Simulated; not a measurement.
# InGaAs2: Ti on a In site

Aim: put Ti on a In site into a supercell of InGaAs2 (P-4m2 host), relax it, and see where its spin, its levels and any extra charge sit.

Method: DFT PBE, scalar-relativistic, plane waves, PAW.

**1. The system as given**

It takes space group P-4m2 (No. 115, tetragonal). Conventional cell: a = 4.225 Å, b = 4.225 Å, c = 5.962 Å, α = 90.00°, β = 90.00°, γ = 90.00°. In (site symmetry -4m2) is surrounded by 4 As at 2.65 Å. Ga (site symmetry -4m2) is surrounded by 4 As at 2.52 Å. As (site symmetry 2mm) has 2 Ga at 2.52 Å and 2 In at 2.65 Å in its first shell of neighbours.

Structure file:

```
CELL_PARAMETERS angstrom
-8.45000 -8.45000 0.00000
8.45000 -8.45000 0.00000
0.00000 8.45000 11.92430
ATOMIC_POSITIONS crystal
In 0.62500 0.12500 0.25000
In 0.87500 0.37500 0.75000
In 0.62500 0.12500 0.75000
In 0.87500 0.37500 0.25000
In 0.62500 0.62500 0.75000
In 0.87500 0.87500 0.25000
In 0.12500 0.12500 0.25000
In 0.37500 0.37500 0.75000
In 0.62500 0.62500 0.25000
In 0.87500 0.87500 0.75000
In 0.12500 0.12500 0.75000
In 0.37500 0.37500 0.25000
In 0.12500 0.62500 0.75000
In 0.37500 0.87500 0.25000
In 0.12500 0.62500 0.25000
In 0.37500 0.87500 0.75000
Ga 0.75000 0.00000 0.00000
Ga 0.00000 0.25000 0.50000
Ga 0.75000 0.00000 0.50000
Ga 0.00000 0.25000 0.00000
Ga 0.75000 0.50000 0.50000
Ga 0.00000 0.75000 0.00000
Ga 0.25000 0.00000 0.00000
Ga 0.50000 0.25000 0.50000
Ga 0.75000 0.50000 0.00000
Ga 0.00000 0.75000 0.50000
Ga 0.25000 0.00000 0.50000
Ga 0.50000 0.25000 0.00000
Ga 0.25000 0.50000 0.50000
Ga 0.50000 0.75000 0.00000
Ga 0.25000 0.50000 0.00000
Ga 0.50000 0.75000 0.50000
As 0.81712 0.06712 0.38424
As 0.81712 0.06712 0.88424
As 0.56712 0.31712 0.38424
As 0.81712 0.56712 0.88424
As 0.31712 0.06712 0.38424
As 0.56712 0.31712 0.88424
As 0.81712 0.56712 0.38424
As 0.31712 0.06712 0.88424
As 0.56712 0.81712 0.88424
As 0.06712 0.31712 0.38424
As 0.31712 0.56712 0.88424
As 0.56712 0.81712 0.38424
As 0.06712 0.31712 0.88424
As 0.31712 0.56712 0.38424
As 0.06712 0.81712 0.88424
As 0.06712 0.81712 0.38424
As 0.93288 0.43288 0.61576
As 0.68288 0.18288 0.61576
As 0.93288 0.43288 0.11576
As 0.68288 0.18288 0.11576
As 0.93288 0.93288 0.11576
As 0.43288 0.43288 0.61576
As 0.68288 0.68288 0.11576
As 0.93288 0.93288 0.61576
As 0.18288 0.18288 0.61576
As 0.43288 0.43288 0.11576
As 0.68288 0.68288 0.61576
As 0.18288 0.18288 0.11576
As 0.43288 0.93288 0.11576
As 0.18288 0.68288 0.11576
As 0.43288 0.93288 0.61576
As 0.18288 0.68288 0.61576
```

The runs take a perfect supercell of 64 atoms; the defect goes to fractional position (0.625, 0.125, 0.250).

**2. The perfect supercell**

The input, input.yaml:

```yaml
crystal:
  lattice:
    - [-8.450002, -8.450002, 0.0]
    - [8.450002, -8.450002, 0.0]
    - [0.0, 8.450002, 11.924296]
  atoms:
    - { symbol: In, position: [0.625, 0.125, 0.25] }
    - { symbol: In, position: [0.875, 0.375, 0.75] }
    - { symbol: In, position: [0.625, 0.125, 0.75] }
    - { symbol: In, position: [0.875, 0.375, 0.25] }
    - { symbol: In, position: [0.625, 0.625, 0.75] }
    - { symbol: In, position: [0.875, 0.875, 0.25] }
    - { symbol: In, position: [0.125, 0.125, 0.25] }
    - { symbol: In, position: [0.375, 0.375, 0.75] }
    - { symbol: In, position: [0.625, 0.625, 0.25] }
    - { symbol: In, position: [0.875, 0.875, 0.75] }
    - { symbol: In, position: [0.125, 0.125, 0.75] }
    - { symbol: In, position: [0.375, 0.375, 0.25] }
    - { symbol: In, position: [0.125, 0.625, 0.75] }
    - { symbol: In, position: [0.375, 0.875, 0.25] }
    - { symbol: In, position: [0.125, 0.625, 0.25] }
    - { symbol: In, position: [0.375, 0.875, 0.75] }
    - { symbol: Ga, position: [0.75, 0.0, 0.0] }
    - { symbol: Ga, position: [0.0, 0.25, 0.5] }
    - { symbol: Ga, position: [0.75, 0.0, 0.5] }
    - { symbol: Ga, position: [0.0, 0.25, 0.0] }
    - { symbol: Ga, position: [0.75, 0.5, 0.5] }
    - { symbol: Ga, position: [0.0, 0.75, 0.0] }
    - { symbol: Ga, position: [0.25, 0.0, 0.0] }
    - { symbol: Ga, position: [0.5, 0.25, 0.5] }
    - { symbol: Ga, position: [0.75, 0.5, 0.0] }
    - { symbol: Ga, position: [0.0, 0.75, 0.5] }
    - { symbol: Ga, position: [0.25, 0.0, 0.5] }
    - { symbol: Ga, position: [0.5, 0.25, 0.0] }
    - { symbol: Ga, position: [0.25, 0.5, 0.5] }
    - { symbol: Ga, position: [0.5, 0.75, 0.0] }
    - { symbol: Ga, position: [0.25, 0.5, 0.0] }
    - { symbol: Ga, position: [0.5, 0.75, 0.5] }
    - { symbol: As, position: [0.817119, 0.067119, 0.384238] }
    - { symbol: As, position: [0.817119, 0.067119, 0.884238] }
    - { symbol: As, position: [0.567119, 0.317119, 0.384238] }
    - { symbol: As, position: [0.817119, 0.567119, 0.884238] }
    - { symbol: As, position: [0.317119, 0.067119, 0.384238] }
    - { symbol: As, position: [0.567119, 0.317119, 0.884238] }
    - { symbol: As, position: [0.817119, 0.567119, 0.384238] }
    - { symbol: As, position: [0.317119, 0.067119, 0.884238] }
    - { symbol: As, position: [0.567119, 0.817119, 0.884238] }
    - { symbol: As, position: [0.067119, 0.317119, 0.384238] }
    - { symbol: As, position: [0.317119, 0.567119, 0.884238] }
    - { symbol: As, position: [0.567119, 0.817119, 0.384238] }
    - { symbol: As, position: [0.067119, 0.317119, 0.884238] }
    - { symbol: As, position: [0.317119, 0.567119, 0.384238] }
    - { symbol: As, position: [0.067119, 0.817119, 0.884238] }
    - { symbol: As, position: [0.067119, 0.817119, 0.384238] }
    - { symbol: As, position: [0.932881, 0.432881, 0.615762] }
    - { symbol: As, position: [0.682881, 0.182881, 0.615762] }
    - { symbol: As, position: [0.932881, 0.432881, 0.115762] }
    - { symbol: As, position: [0.682881, 0.182881, 0.115762] }
    - { symbol: As, position: [0.932881, 0.932881, 0.115762] }
    - { symbol: As, position: [0.432881, 0.432881, 0.615762] }
    - { symbol: As, position: [0.682881, 0.682881, 0.115762] }
    - { symbol: As, position: [0.932881, 0.932881, 0.615762] }
    - { symbol: As, position: [0.182881, 0.182881, 0.615762] }
    - { symbol: As, position: [0.432881, 0.432881, 0.115762] }
    - { symbol: As, position: [0.682881, 0.682881, 0.615762] }
    - { symbol: As, position: [0.182881, 0.182881, 0.115762] }
    - { symbol: As, position: [0.432881, 0.932881, 0.115762] }
    - { symbol: As, position: [0.182881, 0.682881, 0.115762] }
    - { symbol: As, position: [0.432881, 0.932881, 0.615762] }
    - { symbol: As, position: [0.182881, 0.682881, 0.615762] }
basis:
  ecutwfc: 420
  fft_grid_basis: typed
kpoints:
  mp_grid: { grid: [1, 1, 1] }
hamiltonian:
  xc: pbe
  pseudopotentials: { kind: paw }
scf:
  occupations: { method: gaussian, width: 0.05 }
output:
  forces: true
  stress: false
  eigenvalues: true
  bader: false
  write_density: true
  volumetric_format: npy
```

Started as:

```bash
> dft run input.yaml --threads 8 --pin off --max-ram 16384MiB --backend cpu --events-out ev --progress --plain --runs-dir out
```

Log, shortened:

```text
Warning: RAYON_NUM_THREADS=8 ignored (pool sized by the plan → 8); use --threads N
[...]
Pseudopotentials: kind: paw
Pseudopotential: In, paw, valence charge 13, recommended cutoff 420 eV (normal), In.paw
Pseudopotential: Ga, paw, valence charge 13, recommended cutoff 420 eV (normal), Ga.paw
Pseudopotential: As, paw, valence charge 15, recommended cutoff 420 eV (normal), As.paw
Functional definition: PBE
[...]
Crystal: 64 atoms, lattice volume = 1702.850 Å³
Basis set: ecut = 420 eV, 33395 PW (Γ), exchange–correlation on 160×160×200 points (8 copies of the dense FFT grid, shifted against one another)
Bands: 538, of which v1, the nominal top of the filled ones, is band 448 counted from 1 (447 counted from 0)
[...]
SCF converged after 8 iterations
Free energy (F): -305504.774529 eV
[...]
E sigma→0 (E₀):  -305504.745475 eV
Entropy (-TS):   -0.058109 eV (-0.908 meV/atom)
Fermi energy:    7.280757 eV
[...]
--- Forces (eV/Å), atoms counted from 1 ---
  atom   1  In     0.00000000    -0.00000000    -0.00000000
  atom   2  In    -0.00000000    -0.00000000     0.00000000
  atom   3  In    -0.00000000     0.00000000     0.00000000
  atom   4  In     0.00000000     0.00000000     0.00000000
  atom   5  In     0.00000000    -0.00000000     0.00000000
  atom   6  In    -0.00000000    -0.00000000     0.00000000
  atom   7  In    -0.00000000    -0.00000000     0.00000000
  atom   8  In     0.00000000     0.00000000     0.00000000
[...]
--- Band table (eV) ---
[...]
```

It took 13 s on 8 threads of Arm Neoverse V2, shared host; peak memory 2.6 GiB.

**3. Relaxing the defect cell**

Atoms within 3.2 Å of the site are nudged at random by about 0.03 Å, and the nearest get small starting moments, so that symmetry and spin can break.

input.yaml, as its differences from that of step 2:

```diff
@@ -6,3 +6,3 @@
   atoms:
-    - { symbol: In, position: [0.625, 0.125, 0.25] }
+    - { symbol: Ti, position: [0.6219871205, 0.1243890482, 0.2478385507], spin: 0.5 }
     - { symbol: In, position: [0.875, 0.375, 0.75] }
@@ -38,5 +38,5 @@
     - { symbol: Ga, position: [0.5, 0.75, 0.5] }
-    - { symbol: As, position: [0.817119, 0.067119, 0.384238] }
+    - { symbol: As, position: [0.8163403847, 0.070185147, 0.3854632594], spin: 0.5 }
     - { symbol: As, position: [0.817119, 0.067119, 0.884238] }
-    - { symbol: As, position: [0.567119, 0.317119, 0.384238] }
+    - { symbol: As, position: [0.5717794136, 0.3193057493, 0.3893871643], spin: 0.5 }
     - { symbol: As, position: [0.817119, 0.567119, 0.884238] }
@@ -57,3 +57,3 @@
     - { symbol: As, position: [0.932881, 0.432881, 0.115762] }
-    - { symbol: As, position: [0.682881, 0.182881, 0.115762] }
+    - { symbol: As, position: [0.6825094478, 0.1863193046, 0.1145895908], spin: 0.5 }
     - { symbol: As, position: [0.932881, 0.932881, 0.115762] }
@@ -66,3 +66,3 @@
     - { symbol: As, position: [0.182881, 0.182881, 0.115762] }
-    - { symbol: As, position: [0.432881, 0.932881, 0.115762] }
+    - { symbol: As, position: [0.4370031041, 0.9365574654, 0.1226941944], spin: 0.5 }
     - { symbol: As, position: [0.182881, 0.682881, 0.115762] }
@@ -70,2 +70,4 @@
     - { symbol: As, position: [0.182881, 0.682881, 0.615762] }
+magnetization:
+  spin_polarized: true
 basis:
@@ -83,5 +85,10 @@
   stress: false
-  eigenvalues: true
+  eigenvalues: false
   bader: false
-  write_density: true
+  write_density: false
   volumetric_format: npy
+  populations: true
+relax:
+  adjacent_minimum: "off"
+  max_steps: 30
+  f_tol: 0.05
```

Started as:

```bash
> dft run input.yaml --threads 8 --pin off --max-ram 16384MiB --backend cpu --events-out ev --progress --plain --runs-dir out
```

Log:

```text
settings of this run that can trade accuracy for cost: output.eigenvalues: false. Do not mix this run's numbers with those of runs without the same settings; the input reference describes each key
Warning: RAYON_NUM_THREADS=8 ignored (pool sized by the plan → 8); use --threads N
Engine: dft, aarch64-unknown-linux-gnu
[... 1 set-up line as earlier in the session ...]
Pseudopotential: Ti, paw, valence charge 12, recommended cutoff 420 eV (normal), Ti.paw
[... 4 set-up lines as earlier in the session ...]
  parameter kappa = 0.804
  parameter beta = 0.06672455060314922
  exchange = pbe_x(kappa = kappa, mu = beta*pi^2/3)
  correlation = pbe_c(beta = beta)
Crystal: 64 atoms, lattice volume = 1702.850 Å³
Basis set: ecut = 420 eV, 33395 PW (Γ), exchange–correlation on 160×160×200 points (8 copies of the dense FFT grid, shifted against one another)
Bands: 539, of which v1, the nominal top of the filled ones, is band 448 counted from 1 (447 counted from 0)
Symmetry: 1 space group operations
Space group: P1 (ITA 1), of the structure as read, at distance tolerance 1.2e-4 Å
Magnetic group: BNS 1.1 (UNI 1), of the structure as read, at distance tolerance 1.2e-4 Å
k-points: 1
Non-local potential: Ti, projectors of the file, l = 0: 3, l = 1: 2, l = 2: 3, l = 3: 1
Non-local potential: In, projectors of the file, l = 0: 2, l = 1: 2, l = 2: 2, l = 3: 2
Non-local potential: Ga, projectors of the file, l = 0: 2, l = 1: 2, l = 2: 3, l = 3: 1
Non-local potential: As, projectors of the file, l = 0: 2, l = 1: 2, l = 2: 3, l = 3: 1
PAW form: soft (Blöchl's): semilocal exchange-correlation on the pseudo side does not see the compensation charge
PAW one-centre angular grid: Ti, 590 points (default); XC on 64 Gauss nodes
PAW one-centre angular grid: In, 590 points (default); XC on 64 Gauss nodes
PAW one-centre angular grid: Ga, 590 points (default); XC on 64 Gauss nodes
PAW one-centre angular grid: As, 590 points (default); XC on 64 Gauss nodes
Initial density: superposition of atomic densities (chi_scale 0.1, normalization cell, long waves kept (reshape's long-wave potential 0.14 eV rms))
Starting moments: Σ|m| = 2.5 μB on 5 of 64 sites
Initial wavefunctions: pseudopotential atomic-orbital guess
Functional: x = pbe(κ = 0.804, μ = 0.2195149727645171), c = pbe(β = 0.06672455060314922)
SCF iter   1: F=—  HF=-302407.807464 eV  |F-HF|=—  |Δ(HF+E_count)|=         —  Δρ=1.71e-2 (↑1.64e-2 ↓1.71e-2)  dr2=3.06e1  dr2_m=8.84e-2  M=0.851 μB ∫|m|=1.162 μB  β_m=0.30  ethr=3.10e-3  ⟨swp⟩=5.0  Hψ=3985  notcnv=0  defer=39
Mixer restart at iter 1: flushing history
preconditioner: auto → Resta (q_TF=auto, 2.451 Å⁻¹)  ε∞=3.6  [insulator: Δε(μ)=0.180 eV  Ē_g=13.225 eV  σ=0.050 eV  W_gap=0.61  n_scr=436 (ndim 8)  ℏωp=21.4 eV  f_vac=0.011  D(μ)=35.77/eV (n_scr^D=218)  ε∞_Penn≈3.6]
spin=Collinear: Resta preconditioning applied to the charge; magnetization (m = ρ↑ − ρ↓) channel mixes plain (no charge-response kernel on spin).
SCF iter   2: F=—  HF=-302406.021995 eV  |F-HF|=—  |Δ(HF+E_count)|=    1.79e0  Δρ=1.20e-2 (↑1.18e-2 ↓1.20e-2)  dr2=1.19e1  dr2_m=5.80e-2  M=0.795 μB ∫|m|=1.102 μB  β_m=0.52  ethr=3.10e-3  ⟨swp⟩=3.0  Hψ=1261  notcnv=0  defer=164
SCF iter   3: F=—  HF=-302406.426284 eV  |F-HF|=—  |Δ(HF+E_count)|=   4.04e-1  Δρ=4.70e-3 (↑4.22e-3 ↓4.70e-3)  dr2=1.83e0  dr2_m=7.18e-3  M=0.666 μB ∫|m|=0.898 μB  β_m=0.56  ethr=1.32e-3  ⟨swp⟩=3.0  Hψ=1673  notcnv=0  defer=164
SCF iter   4: F=—  HF=-302406.509724 eV  |F-HF|=—  |Δ(HF+E_count)|=   8.34e-2  Δρ=1.59e-3 (↑1.59e-3 ↓1.47e-3)  dr2=2.36e-1  dr2_m=1.81e-3  M=0.551 μB ∫|m|=0.762 μB  β_m=0.67  ethr=2.05e-4  ⟨swp⟩=3.0  Hψ=2081  notcnv=0  defer=164
[... 149 lines left out ...]
    - { symbol: As, position: [0.5670507497036651, 0.8175809958110207, 0.884560533774624] }
    - { symbol: As, position: [0.06823889697282313, 0.31765704953969454, 0.3855483045913461] }
    - { symbol: As, position: [0.3186945083891128, 0.569584634805728, 0.8857977648561082] }
    - { symbol: As, position: [0.5679050266390356, 0.8172968416379622, 0.3855042222302193] }
    - { symbol: As, position: [0.06804121427479276, 0.318240340663762, 0.88621616508249] }
    - { symbol: As, position: [0.31821317826980494, 0.566796636679302, 0.38485620932441034] }
    - { symbol: As, position: [0.0694540054488949, 0.8188732514515549, 0.8857303809973517] }
    - { symbol: As, position: [0.0666318520664472, 0.8183975357420052, 0.38491843864660064] }
    - { symbol: As, position: [0.932655873093185, 0.43275496841852173, 0.61573199901516] }
    - { symbol: As, position: [0.6829603437858408, 0.18315019803712942, 0.6156104576620585] }
    - { symbol: As, position: [0.9318906033095349, 0.43199668499621097, 0.11547041974105261] }
    - { symbol: As, position: [0.6792456323906807, 0.1793773562078611, 0.12252899552579351] }
    - { symbol: As, position: [0.9327649892732809, 0.9324546788613569, 0.11481786209618283] }
    - { symbol: As, position: [0.43383182661992525, 0.4317075448174008, 0.6146813356257924] }
    - { symbol: As, position: [0.6822507804210755, 0.6819567058528985, 0.11482294245671482] }
    - { symbol: As, position: [0.931475127406879, 0.9340617466204656, 0.6146794242964888] }
    - { symbol: As, position: [0.18079680530634595, 0.18337918293193456, 0.6147322347443243] }
    - { symbol: As, position: [0.4323169248355806, 0.4328515197582222, 0.11477909437407513] }
    - { symbol: As, position: [0.6833006992619481, 0.680911507996153, 0.6147312244732457] }
    - { symbol: As, position: [0.18191835902721956, 0.1823345378475354, 0.11482122433187981] }
    - { symbol: As, position: [0.44362079369062307, 0.9436637235493045, 0.12281963341825373] }
    - { symbol: As, position: [0.18357313262156785, 0.683781726633195, 0.11546970642199657] }
    - { symbol: As, position: [0.4320264393971983, 0.93206914563311, 0.6140268986008262] }
    - { symbol: As, position: [0.18197659919743497, 0.6821232283343972, 0.6141466517756268] }
--- Löwdin populations: 64 sites ---
  site symbol       q [e]    m [muB]
     0     Ti     11.1437     0.0001
     1     In     12.7344    -0.0000
     2     In     12.7288    -0.0000
     3     In     12.7340    -0.0000
     4     In     12.7290    -0.0000
     5     In     12.7335    -0.0000
     6     In     12.7323     0.0000
     7     In     12.7207    -0.0000
     8     In     12.7323     0.0000
     9     In     12.7208    -0.0000
    10     In     12.7290    -0.0000
    11     In     12.7336    -0.0000
    12     In     12.7288    -0.0000
    13     In     12.7335    -0.0000
    14     In     12.7237    -0.0000
    15     In     12.7344     0.0000
    16     Ga     12.9307    -0.0000
    17     Ga     12.9307    -0.0000
    18     Ga     12.9307    -0.0000
    19     Ga     12.9265    -0.0000
    20     Ga     12.9307    -0.0000
    21     Ga     12.9266    -0.0000
    22     Ga     12.9306    -0.0000
    23     Ga     12.9306    -0.0000
    24     Ga     12.9265    -0.0000
    25     Ga     12.9265    -0.0000
    26     Ga     12.9264    -0.0000
    27     Ga     12.9307    -0.0000
    28     Ga     12.9265    -0.0000
    29     Ga     12.9306    -0.0000
    30     Ga     12.9265    -0.0000
    31     Ga     12.9264    -0.0000
    32     As     15.2538     0.0000
    33     As     15.1340     0.0000
    34     As     15.2538     0.0000
    35     As     15.1394     0.0000
    36     As     15.1361     0.0000
    37     As     15.1340     0.0000
    38     As     15.1362     0.0000
    39     As     15.1343     0.0000
    40     As     15.1343     0.0000
    41     As     15.1362     0.0000
    42     As     15.1340     0.0000
    43     As     15.1362     0.0000
    44     As     15.1394     0.0000
    45     As     15.1329     0.0000
    46     As     15.1340     0.0000
    47     As     15.1329     0.0000
    48     As     15.1344     0.0000
    49     As     15.1343     0.0000
    50     As     15.1329     0.0000
    51     As     15.2538     0.0000
    52     As     15.1363     0.0000
    53     As     15.1341     0.0000
    54     As     15.1364     0.0000
    55     As     15.1342     0.0000
    56     As     15.1341     0.0000
    57     As     15.1364     0.0000
    58     As     15.1341     0.0000
    59     As     15.1364     0.0000
    60     As     15.2536     0.0000
    61     As     15.1329     0.0000
    62     As     15.1397     0.0000
    63     As     15.1395     0.0000
  spilling = 0.001392 (of n_electrons = 895.000000)
settings of this run that can trade accuracy for cost: output.eigenvalues: false. Do not mix this run's numbers with those of runs without the same settings; the input reference describes each key
```

Wall time 97 s (8 threads of Arm Neoverse V2, shared host); peak memory 4.5 GiB.

```tsv
step	energy from step 1 (eV)	largest force component (eV/Å)
1	0.000	1.156
2	-0.380	0.336
3	-0.412	0.027
4	-0.412	0.028
```

(Part 1 of 3 ends here.)
